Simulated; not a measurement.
**CsEu: the effect of fixed moment**

Crystal: CsEu.

```xyz
2
Lattice="4.4644 0.0000 0.0000 -2.2322 3.8663 0.0000 0.0000 0.0000 8.0086" Properties=species:S:1:pos:R:3 pbc="T T T"
Eu    2.2322    1.2888    0.0000
Cs    0.0000    0.0000    4.0043
```

The cell comes from a database or a generator and needn't be the stable form of this composition.

Alike in all runs:

```yaml
Program: an electronic-structure code
Task: single point
Functional: PBE
Potentials_or_basis: built-in PAW
Cutoff: "420 eV (not typed: the program's choice for these potentials)"
k_mesh: 6 × 6 × 3
Occupations: fermi-dirac, width 0.05 eV
```

```tsv
fixed moment	spin	starting moments	energy over the lowest run (meV/atom)	pressure (GPa)
0	collinear spin, program default start	-	?	?
1.8	collinear spin, ferromagnetic start	[1.8, 0.0] μB	2447.1	-0.5
3.5	collinear spin, ferromagnetic start	[3.5, 0.0] μB	913.7	-0.8
5.2	collinear spin, ferromagnetic start	[5.2, 0.0] μB	245.3	-0.2
7	collinear spin, ferromagnetic start	[7.0, 0.0] μB	0.0	-0.1
8.8	collinear spin, ferromagnetic start	[8.8, 0.0] μB	60.2	-0.5
10.5	collinear spin, ferromagnetic start	[10.5, 0.0] μB	1757.1	-1.0
14	collinear spin, ferromagnetic start	[14.0, 0.0] μB	12395.4	-3.4
```

Question: What does the run with fixed moment 0 give?

Answer: Energy over the lowest run 3897.3 meV/atom; pressure -0.7 GPa.

Worked out: A parabola through the other rows of the energy over the lowest run, of slope -2560 meV/atom per unit of fixed moment there, extrapolates to 7074.2 meV/atom, against the run's 3897.3. A parabola through the other rows of the pressure, of slope 0.531 GPa per unit of fixed moment there, extrapolates to -1.6 GPa, against the run's -0.7.

Caveats: the total moment is fixed, so each spin has its own Fermi level; the thresholds are loose for stress.

Run times: 8 timed runs behind this (PBE single point; inputs of 2 atoms) needed 7.2 to 23 s of wall time each (median 11 s), on 2 threads of Intel Xeon Platinum 8375C (Ice Lake). Launch command: `dft run input.yaml --threads 2 --pin off --max-ram 5632MiB --backend cpu --events-out ev --progress --plain --runs-dir out`. The hosts were shared, and the program was a development build.
